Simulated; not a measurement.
# LaMg3: pressure against volume

How stiff is LaMg3, and at what volume does the pressure vanish? The cell is scaled evenly, atoms carried along, and solved with LAPW, PAW and all-electron datasets made for the crystal.

Computed with an electronic-structure code (DFT LDA, scalar-relativistic, unless a step's input says otherwise).

### Step 1. The starting structure

Symmetry: Fm-3m, No. 225, cubic system. The conventional cell has a = 7.493 Å, b = 7.493 Å, c = 7.493 Å, α = 90.00°, β = 90.00°, γ = 90.00°. La (site symmetry m-3m) has 8 Mg at 3.24 Å in its first shell of neighbours. Mg (site symmetry m-3m) is surrounded by 8 Mg at 3.24 Å. Mg (site symmetry -43m) is surrounded by 4 La at 3.24 Å and 4 Mg at 3.24 Å.

As a file:

```
La Mg
1.0
     0.00000    3.74650    3.74650
     3.74650    0.00000    3.74650
     3.74650    3.74650    0.00000
La Mg
1 3
Cartesian
  0.0000 0.0000 0.0000
  3.7465 3.7465 3.7465
  1.8732 1.8732 1.8732
  5.6197 5.6197 5.6197
```

Atoms are numbered in the order of the input: La1, Mg2, Mg3, Mg4.

### Step 2. Volume × 0.96, LAPW

input.yaml reads:

```yaml
crystal:
  lattice:
    - [0.0, 3.6958654146, 3.6958654146]
    - [3.6958654146, 0.0, 3.6958654146]
    - [3.6958654146, 3.6958654146, 0.0]
  atoms:
    - { symbol: La, position: [0.0, 0.0, 0.0] }
    - { symbol: Mg, position: [0.5, 0.5, 0.5] }
    - { symbol: Mg, position: [0.25, 0.25, 0.25] }
    - { symbol: Mg, position: [0.75, 0.75, 0.75] }
kpoints:
  mp_grid: { grid: [9, 9, 9] }
  band_path:
    path:
      - [0.0, 0.0, 0.0]
      - [0.5, 0.0, 0.5]
      - [0.625, 0.25, 0.625]
      - [0.375, 0.375, 0.75]
      - [0.0, 0.0, 0.0]
      - [0.5, 0.5, 0.5]
      - [0.5, 0.25, 0.75]
      - [0.5, 0.0, 0.5]
    npoints: 5
scf:
  occupations: { method: fermi_dirac, width: 0.03 }
hamiltonian:
  xc: lda
  pseudopotentials: { kind: all_electron, lapw: { basis_error: 0.0005 } }
output:
  forces: true
  stress: true
  eigenvalues: true
```

Command:

```console
$ dft run input.yaml --threads 1 --pin off --max-ram 4096MiB --backend cpu --events-out ev --progress --plain --runs-dir out
```

Standard output (excerpt; [...] marks lines left out):

```text
LAPW: plane waves up to 6.288 Å⁻¹, error target 5.0e-4 eV per atom; small_component_spin mean_spin; Mg in spheres of 1.467 Å, 10 of its electrons in bands, Dirac shells []; La in spheres of 1.734 Å, 29 of its electrons in bands, Dirac shells []
[...]
Pseudopotentials: kind: all_electron
Pseudopotential: La, LAPW, valence charge 29, Koelling and Harmon's equation, gaussian nucleus
Pseudopotential: Mg, LAPW, valence charge 10, Koelling and Harmon's equation, gaussian nucleus
Functional definition: SPW92
[...]
Crystal: 4 atoms, lattice volume = 100.967 Å³
Basis set: ecut = 150.63142581929776 eV, 411 PW (Γ), exchange–correlation at level 2
Bands: 36, of which v1, the nominal top of the filled ones, is band 30 counted from 1 (29 counted from 0)
Symmetry: 48 space group operations
Space group: Fm-3m (ITA 225), of the structure as read, at distance tolerance 4.7e-5 Å
k-points: 35 of 729
[...]
SCF iter   1: F=—  HF=-247222.872853 eV  |F-HF|=—  |Δ(HF+E_count)|=         —  Δρ=1.29e-2  dr2=4.32e-1  ethr=7.31e-4  ⟨swp⟩=2.0  Hψ=8505  notcnv=0
[...]
SCF iter  10: F=-247222.658497 eV  HF=-247222.658497 eV  |F-HF|=9.69e-9  |Δ(HF+E_count)|=   1.44e-8  Δρ=2.27e-6  dr2=1.25e-8  ethr=1.20e-10  ⟨swp⟩=2.5  Hψ=3901  notcnv=0
[...]
the search or the solves at the SCF's close seem to have found levels that the self-consistency loop had missed (the run counts 1). By its estimate they hold under 1e-12 electrons; where the run keeps them, the occupations were computed again with them
NSCF: frozen V_eff on 36 k-points
SCF converged after 10 iterations
Free energy (F): -247222.658497 eV
[...]
E sigma→0 (E₀):  -247222.653554 eV
Entropy (-TS):   -0.009886 eV (-2.472 meV/atom)
Fermi energy:    8.564072 eV
[...]
--- Forces (eV/Å), atoms counted from 1 ---
  atom   1  La     0.00000000    -0.00000000     0.00000000
  atom   2  Mg     0.00000000    -0.00000000    -0.00000000
  atom   3  Mg    -0.00000000    -0.00000000     0.00000000
  atom   4  Mg    -0.00000000     0.00000000     0.00000000
[...]
--- Stress (GPa, compression-positive) ---
       -0.925033       0.000000       0.000000
        0.000000      -0.925033       0.000000
        0.000000       0.000000      -0.925033
  P = ⅓ Tr σ = -0.9250 GPa (-9.250 kbar)
--- Band table (eV; the first three rows and the last of 35) ---
[...]
```

It took 31 s on 1 thread of AMD EPYC 7R43 (Zen 3), shared host; peak memory 0.41 GiB.

Result: pressure -0.93 GPa; no gap.

### Step 3. Volume × 0.96, PAW

input.yaml reads:

```yaml
crystal:
  lattice:
    - [0.0, 3.6958654146, 3.6958654146]
    - [3.6958654146, 0.0, 3.6958654146]
    - [3.6958654146, 3.6958654146, 0.0]
  atoms:
    - { symbol: La, position: [0.0, 0.0, 0.0] }
    - { symbol: Mg, position: [0.5, 0.5, 0.5] }
    - { symbol: Mg, position: [0.25, 0.25, 0.25] }
    - { symbol: Mg, position: [0.75, 0.75, 0.75] }
kpoints:
  mp_grid: { grid: [9, 9, 9] }
scf:
  occupations: { method: fermi_dirac, width: 0.03 }
hamiltonian:
  xc: lda
  pseudopotentials: { kind: paw }
output:
  forces: true
  stress: true
  eigenvalues: true
  efg: { contact_densities: true }
```

Command:

```console
$ dft run input.yaml --threads 1 --pin off --max-ram 4096MiB --backend cpu --events-out ev --progress --plain --runs-dir out
```

Standard output (excerpt; [...] marks lines left out):

```text
La: output.efg is read without spin–orbit coupling, which moves field gradients at and beside such atoms by some per cent and up to a factor of two; PAW files take it under magnetization.noncollinear and magnetization.spin_orbit
[...]
Pseudopotentials: kind: paw
Pseudopotential: La, paw, valence charge 11, recommended cutoff 420 eV (normal)
Pseudopotential: Mg, paw, valence charge 10, recommended cutoff 420 eV (normal)
[... 1 set-up line as earlier in the session ...]
[...]
Crystal: 4 atoms, lattice volume = 100.967 Å³
Basis set: ecut = 420 eV, 1989 PW (Γ)
Bands: 25, of which v1, the nominal top of the filled ones, is band 21 counted from 1 (20 counted from 0)
[... 2 set-up lines as earlier in the session ...]
k-points: 35 of 729
[...]
--- Stress (GPa, compression-positive) ---
       -0.952656      -0.000000       0.000000
        0.000000      -0.952656       0.000000
        0.000000      -0.000000      -0.952656
  P = ⅓ Tr σ = -0.9527 GPa (-9.527 kbar)
--- PAW observables at the nuclei: V_zz in 10²¹ V/m², potentials from the cell's mean, atoms counted from 1 ---
  atom   1  La V_zz =    -0.000000   η = 0.0000   by run symmetry: forbidden
            electrostatic potential = -9871.050458 V   contact ρ = 2238437.888882 e/Å³
  atom   2  Mg V_zz =    -0.000000   η = 0.0000   by run symmetry: forbidden
            electrostatic potential = -1101.597340 V   contact ρ = 7717.119404 e/Å³
  atom   3  Mg V_zz =    -0.000000   η = 0.0000   by run symmetry: forbidden
            electrostatic potential = -1101.719766 V   contact ρ = 7719.692635 e/Å³
  atom   4  Mg V_zz =    -0.000000   η = 0.0000   by run symmetry: forbidden
            electrostatic potential = -1101.719766 V   contact ρ = 7719.692635 e/Å³
--- Band table (eV; the first three rows and the last of 35) ---
[... band rows left out ...]
[...]
```

Wall time 8.3 s (1 thread of AMD EPYC 7R43 (Zen 3), shared host); peak memory 0.49 GiB.

In short: pressure -0.95 GPa; no gap.

### Step 4. Volume × 0.96, crystal datasets

Edit input.yaml of step 3 so:

```diff
@@ -16,3 +16,3 @@
   xc: lda
-  pseudopotentials: { kind: paw }
+  pseudopotentials: { kind: all_electron, datasets: crystal }
 output:
```

Command:

```console
$ dft run input.yaml --threads 1 --pin off --max-ram 4096MiB --backend cpu --events-out ev --progress --plain --runs-dir out
```

Standard output (excerpt; [...] marks lines left out):

```text
[...]
band count auto-derived: 21 (N_el = 17.0; filled up to band 9; 13 by the electrons, moments and atoms)
La: output.efg is read without spin–orbit coupling, which moves field gradients at and beside such atoms by some per cent and up to a factor of two; PAW files take it under magnetization.noncollinear and magnetization.spin_orbit
[...]
[... 1 set-up line as earlier in the session ...]
Pseudopotential: La, paw, valence charge 11, recommended cutoff 240 eV (normal), Koelling and Harmon's equation, gaussian nucleus
Pseudopotential: Mg, paw, valence charge 2, recommended cutoff 240 eV (normal), Koelling and Harmon's equation, gaussian nucleus
[... 1 set-up line as earlier in the session ...]
[...]
Crystal: 4 atoms, lattice volume = 100.967 Å³
Basis set: ecut = 240 eV, 869 PW (Γ)
Bands: 21, of which v1, the nominal top of the filled ones, is band 9 counted from 1 (8 counted from 0)
[... 1 set-up line as earlier in the session ...]
[...]
  P = ⅓ Tr σ = -0.9296 GPa (-9.296 kbar)
--- PAW observables at the nuclei: V_zz in 10²¹ V/m², potentials from the cell's mean, atoms counted from 1 ---
  atom   1  La V_zz =    +0.000000   η = 0.0000   by run symmetry: forbidden
            electrostatic potential = -9866.257221 V   contact ρ = 2237950.892871 e/Å³
  atom   2  Mg V_zz =    -0.000000   η = 0.0000   by run symmetry: forbidden
            electrostatic potential = -1099.645228 V   contact ρ = 7721.392880 e/Å³
  atom   3  Mg V_zz =    -0.000000   η = 0.0000   by run symmetry: forbidden
            electrostatic potential = -1099.756287 V   contact ρ = 7723.962147 e/Å³
  atom   4  Mg V_zz =    -0.000000   η = 0.0000   by run symmetry: forbidden
            electrostatic potential = -1099.756287 V   contact ρ = 7723.962147 e/Å³
--- Band table (eV; the first three rows and the last of 35) ---
  k-point 0: bands = ["-24.2667", "-7.9606", "-7.9606", "-7.9606", "2.7177", "7.7164", "7.7164", "7.7164", "9.3519", "9.3519", "9.3951", "9.7210", "9.7210", "9.7210", "10.3533", "10.3533", "10.3533", "11.4766", "11.4766"]
[...]
```

Wall time 14 s (1 thread of AMD EPYC 7R43 (Zen 3), shared host); peak memory 0.56 GiB.

In short: pressure -0.93 GPa; no gap.

### Step 5. Volume × 0.99, LAPW

input.yaml reads:

```yaml
crystal:
  lattice:
    - [0.0, 3.7339698061, 3.7339698061]
    - [3.7339698061, 0.0, 3.7339698061]
    - [3.7339698061, 3.7339698061, 0.0]
  atoms:
    - { symbol: La, position: [0.0, 0.0, 0.0] }
    - { symbol: Mg, position: [0.5, 0.5, 0.5] }
    - { symbol: Mg, position: [0.25, 0.25, 0.25] }
    - { symbol: Mg, position: [0.75, 0.75, 0.75] }
kpoints:
  mp_grid: { grid: [9, 9, 9] }
  band_path:
    path:
      - [0.0, 0.0, 0.0]
      - [0.5, 0.0, 0.5]
      - [0.625, 0.25, 0.625]
      - [0.375, 0.375, 0.75]
      - [0.0, 0.0, 0.0]
      - [0.5, 0.5, 0.5]
      - [0.5, 0.25, 0.75]
      - [0.5, 0.0, 0.5]
    npoints: 5
scf:
  occupations: { method: fermi_dirac, width: 0.03 }
hamiltonian:
  xc: lda
  pseudopotentials: { kind: all_electron, lapw: { basis_error: 0.0005 } }
output:
  forces: true
  stress: true
  eigenvalues: true
```

Command:

```console
$ dft run input.yaml --threads 1 --pin off --max-ram 4096MiB --backend cpu --events-out ev --progress --plain --runs-dir out
```

Standard output (excerpt; [...] marks lines left out):

```text
LAPW: plane waves up to 6.216 Å⁻¹, error target 5.0e-4 eV per atom; small_component_spin mean_spin; Mg in spheres of 1.479 Å, 10 of its electrons in bands, Dirac shells []; La in spheres of 1.755 Å, 27 of its electrons in bands, Dirac shells []
[...]
[... 1 set-up line as earlier in the session ...]
Pseudopotential: La, LAPW, valence charge 27, Koelling and Harmon's equation, gaussian nucleus
[... 2 set-up lines as earlier in the session ...]
[...]
Crystal: 4 atoms, lattice volume = 104.122 Å³
Basis set: ecut = 147.2116186876506 eV, 411 PW (Γ), exchange–correlation at level 2
Bands: 35, of which v1, the nominal top of the filled ones, is band 29 counted from 1 (28 counted from 0)
[... 2 set-up lines as earlier in the session ...]
k-points: 35 of 729
[...]
SCF iter  10: F=-247222.629098 eV  HF=-247222.629098 eV  |F-HF|=1.10e-8  |Δ(HF+E_count)|=   1.81e-8  Δρ=2.28e-6  dr2=1.34e-8  ethr=1.16e-10  ⟨swp⟩=2.8  Hψ=3787  notcnv=0
[...]
NSCF: frozen V_eff on 36 k-points
SCF converged after 10 iterations
Free energy (F): -247222.629098 eV
[...]
E sigma→0 (E₀):  -247222.624136 eV
Entropy (-TS):   -0.009924 eV (-2.481 meV/atom)
Fermi energy:    8.241455 eV
[...]
--- Forces (eV/Å), atoms counted from 1 ---
  atom   1  La     0.00000000    -0.00000000    -0.00000000
  atom   2  Mg     0.00000000     0.00000000     0.00000000
  atom   3  Mg    -0.00000000    -0.00000000    -0.00000000
  atom   4  Mg    -0.00000000    -0.00000000    -0.00000000
[...]
--- Stress (GPa, compression-positive) ---
       -2.030646      -0.000000       0.000000
       -0.000000      -2.030646      -0.000000
        0.000000      -0.000000      -2.030646
  P = ⅓ Tr σ = -2.0306 GPa (-20.306 kbar)
--- Band table (eV; the first three rows and the last of 35) ---
[...]
```

It took 32 s on 1 thread of AMD EPYC 7R43 (Zen 3), shared host; peak memory 0.4 GiB.

Read from it: pressure -2.03 GPa; no gap.

### Step 6. Volume × 0.99, PAW

input.yaml reads:

```yaml
crystal:
  lattice:
    - [0.0, 3.7339698061, 3.7339698061]
    - [3.7339698061, 0.0, 3.7339698061]
    - [3.7339698061, 3.7339698061, 0.0]
  atoms:
    - { symbol: La, position: [0.0, 0.0, 0.0] }
    - { symbol: Mg, position: [0.5, 0.5, 0.5] }
    - { symbol: Mg, position: [0.25, 0.25, 0.25] }
    - { symbol: Mg, position: [0.75, 0.75, 0.75] }
kpoints:
  mp_grid: { grid: [9, 9, 9] }
scf:
  occupations: { method: fermi_dirac, width: 0.03 }
hamiltonian:
  xc: lda
  pseudopotentials: { kind: paw }
output:
  forces: true
  stress: true
  eigenvalues: true
  efg: { contact_densities: true }
  write_density: true
  write_potential: true
  elf: true
  volumetric_format: npy
```

Command:

```console
$ dft run input.yaml --threads 1 --pin off --max-ram 4096MiB --backend cpu --events-out ev --progress --plain --runs-dir out
```

Standard output (excerpt; [...] marks lines left out):

```text
La: output.efg is read without spin–orbit coupling, which moves field gradients at and beside such atoms by some per cent and up to a factor of two; PAW files take it under magnetization.noncollinear and magnetization.spin_orbit
[...]
[... 4 set-up lines as earlier in the session ...]
[...]
Crystal: 4 atoms, lattice volume = 104.122 Å³
Basis set: ecut = 420 eV, 2085 PW (Γ)
Bands: 25, of which v1, the nominal top of the filled ones, is band 21 counted from 1 (20 counted from 0)
[... 2 set-up lines as earlier in the session ...]
k-points: 35 of 729
[...]
--- Stress (GPa, compression-positive) ---
       -2.055980       0.000000      -0.000000
        0.000000      -2.055980      -0.000000
       -0.000000       0.000000      -2.055980
  P = ⅓ Tr σ = -2.0560 GPa (-20.560 kbar)
--- PAW observables at the nuclei: V_zz in 10²¹ V/m², potentials from the cell's mean, atoms counted from 1 ---
  atom   1  La V_zz =    -0.000000   η = 0.0000   by run symmetry: forbidden
            electrostatic potential = -9870.627559 V   contact ρ = 2238438.098278 e/Å³
  atom   2  Mg V_zz =    +0.000000   η = 0.0000   by run symmetry: forbidden
            electrostatic potential = -1101.179059 V   contact ρ = 7717.072937 e/Å³
  atom   3  Mg V_zz =    -0.000000   η = 0.0000   by run symmetry: forbidden
            electrostatic potential = -1101.332895 V   contact ρ = 7719.601593 e/Å³
  atom   4  Mg V_zz =    -0.000000   η = 0.0000   by run symmetry: forbidden
            electrostatic potential = -1101.332895 V   contact ρ = 7719.601593 e/Å³
--- Band table (eV; the first three rows and the last of 35) ---
[... band rows left out ...]
[...]
```

It took 10 s on 1 thread of AMD EPYC 7R43 (Zen 3), shared host; peak memory 0.51 GiB.

Read from it: pressure -2.06 GPa; no gap.

### Step 7. Volume × 0.99, crystal datasets

Edit input.yaml of step 6 so:

```diff
@@ -16,3 +16,3 @@
   xc: lda
-  pseudopotentials: { kind: paw }
+  pseudopotentials: { kind: all_electron, datasets: crystal }
 output:
@@ -22,5 +22 @@
   efg: { contact_densities: true }
-  write_density: true
-  write_potential: true
-  elf: true
-  volumetric_format: npy
```

Command:

```console
$ dft run input.yaml --threads 1 --pin off --max-ram 4096MiB --backend cpu --events-out ev --progress --plain --runs-dir out
```

Standard output (excerpt; [...] marks lines left out):

```text
[...]
band count auto-derived: 21 (N_el = 17.0; filled up to band 9; 13 by the electrons, moments and atoms)
La: output.efg is read without spin–orbit coupling, which moves field gradients at and beside such atoms by some per cent and up to a factor of two; PAW files take it under magnetization.noncollinear and magnetization.spin_orbit
[...]
[... 4 set-up lines as earlier in the session ...]
[...]
Crystal: 4 atoms, lattice volume = 104.122 Å³
Basis set: ecut = 240 eV, 893 PW (Γ)
Bands: 21, of which v1, the nominal top of the filled ones, is band 9 counted from 1 (8 counted from 0)
[... 1 set-up line as earlier in the session ...]
[...]
  P = ⅓ Tr σ = -2.0344 GPa (-20.344 kbar)
--- PAW observables at the nuclei: V_zz in 10²¹ V/m², potentials from the cell's mean, atoms counted from 1 ---
  atom   1  La V_zz =    +0.000000   η = 0.0000   by run symmetry: forbidden
            electrostatic potential = -9865.839811 V   contact ρ = 2237951.104616 e/Å³
  atom   2  Mg V_zz =    -0.000000   η = 0.0000   by run symmetry: forbidden
            electrostatic potential = -1099.229934 V   contact ρ = 7721.347773 e/Å³
  atom   3  Mg V_zz =    +0.000000   η = 0.0000   by run symmetry: forbidden
            electrostatic potential = -1099.372344 V   contact ρ = 7723.872382 e/Å³
  atom   4  Mg V_zz =    +0.000000   η = 0.0000   by run symmetry: forbidden
            electrostatic potential = -1099.372344 V   contact ρ = 7723.872382 e/Å³
--- Band table (eV; the first three rows and the last of 35) ---
  k-point 0: bands = ["-24.6619", "-8.3411", "-8.3411", "-8.3411", "2.4731", "7.4265", "7.4265", "7.4265", "9.0105", "9.0362", "9.0362", "9.3636", "9.3636", "9.3636", "9.9490", "9.9490", "9.9490", "11.0579", "11.0579"]
[...]
```

Run time: 16 s. Hardware: 1 thread of AMD EPYC 7R43 (Zen 3), shared host; peak memory 0.56 GiB.

In short: pressure -2.03 GPa; no gap.

### Step 8. Volume × 1.02, LAPW

input.yaml reads:

```yaml
crystal:
  lattice:
    - [0.0, 3.7713119814, 3.7713119814]
    - [3.7713119814, 0.0, 3.7713119814]
    - [3.7713119814, 3.7713119814, 0.0]
  atoms:
    - { symbol: La, position: [0.0, 0.0, 0.0] }
    - { symbol: Mg, position: [0.5, 0.5, 0.5] }
    - { symbol: Mg, position: [0.25, 0.25, 0.25] }
    - { symbol: Mg, position: [0.75, 0.75, 0.75] }
kpoints:
  mp_grid: { grid: [9, 9, 9] }
  band_path:
    path:
      - [0.0, 0.0, 0.0]
      - [0.5, 0.0, 0.5]
      - [0.625, 0.25, 0.625]
      - [0.375, 0.375, 0.75]
      - [0.0, 0.0, 0.0]
      - [0.5, 0.5, 0.5]
      - [0.5, 0.25, 0.75]
      - [0.5, 0.0, 0.5]
    npoints: 5
scf:
  occupations: { method: fermi_dirac, width: 0.03 }
hamiltonian:
  xc: lda
  pseudopotentials: { kind: all_electron, lapw: { basis_error: 0.0005 } }
output:
  forces: true
  stress: true
  eigenvalues: true
```

Command:

```console
$ dft run input.yaml --threads 1 --pin off --max-ram 4096MiB --backend cpu --events-out ev --progress --plain --runs-dir out
```

Standard output (excerpt; [...] marks lines left out):

```text
LAPW: plane waves up to 6.147 Å⁻¹, error target 5.0e-4 eV per atom; small_component_spin mean_spin; Mg in spheres of 1.490 Å, 10 of its electrons in bands, Dirac shells []; La in spheres of 1.776 Å, 27 of its electrons in bands, Dirac shells []
[...]
[... 4 set-up lines as earlier in the session ...]
[...]
Crystal: 4 atoms, lattice volume = 107.277 Å³
Basis set: ecut = 143.9540226524791 eV, 411 PW (Γ), exchange–correlation at level 2
Bands: 35, of which v1, the nominal top of the filled ones, is band 29 counted from 1 (28 counted from 0)
[... 1 set-up line as earlier in the session ...]
Space group: Fm-3m (ITA 225), of the structure as read, at distance tolerance 4.8e-5 Å
k-points: 35 of 729
[...]
SCF iter  10: F=-247222.579467 eV  HF=-247222.579467 eV  |F-HF|=1.33e-8  |Δ(HF+E_count)|=   2.49e-8  Δρ=2.39e-6  dr2=1.54e-8  ethr=1.15e-10  ⟨swp⟩=2.9  Hψ=3794  notcnv=0
[...]
NSCF: frozen V_eff on 36 k-points
SCF converged after 10 iterations
Free energy (F): -247222.579467 eV
[...]
E sigma→0 (E₀):  -247222.574530 eV
Entropy (-TS):   -0.009873 eV (-2.468 meV/atom)
Fermi energy:    7.937898 eV
[...]
--- Forces (eV/Å), atoms counted from 1 ---
  atom   1  La     0.00000000    -0.00000000     0.00000000
  atom   2  Mg     0.00000000     0.00000000     0.00000000
  atom   3  Mg    -0.00000000    -0.00000000     0.00000000
  atom   4  Mg     0.00000000    -0.00000000    -0.00000000
[...]
--- Stress (GPa, compression-positive) ---
       -2.983624      -0.000000      -0.000000
       -0.000000      -2.983624      -0.000000
       -0.000000      -0.000000      -2.983624
  P = ⅓ Tr σ = -2.9836 GPa (-29.836 kbar)
--- Band table (eV; the first three rows and the last of 35) ---
[...]
```

It took 33 s on 1 thread of AMD EPYC 7R43 (Zen 3), shared host; peak memory 0.4 GiB.

Result: pressure -2.98 GPa; no gap.

(Continued in part 2 of 2.)
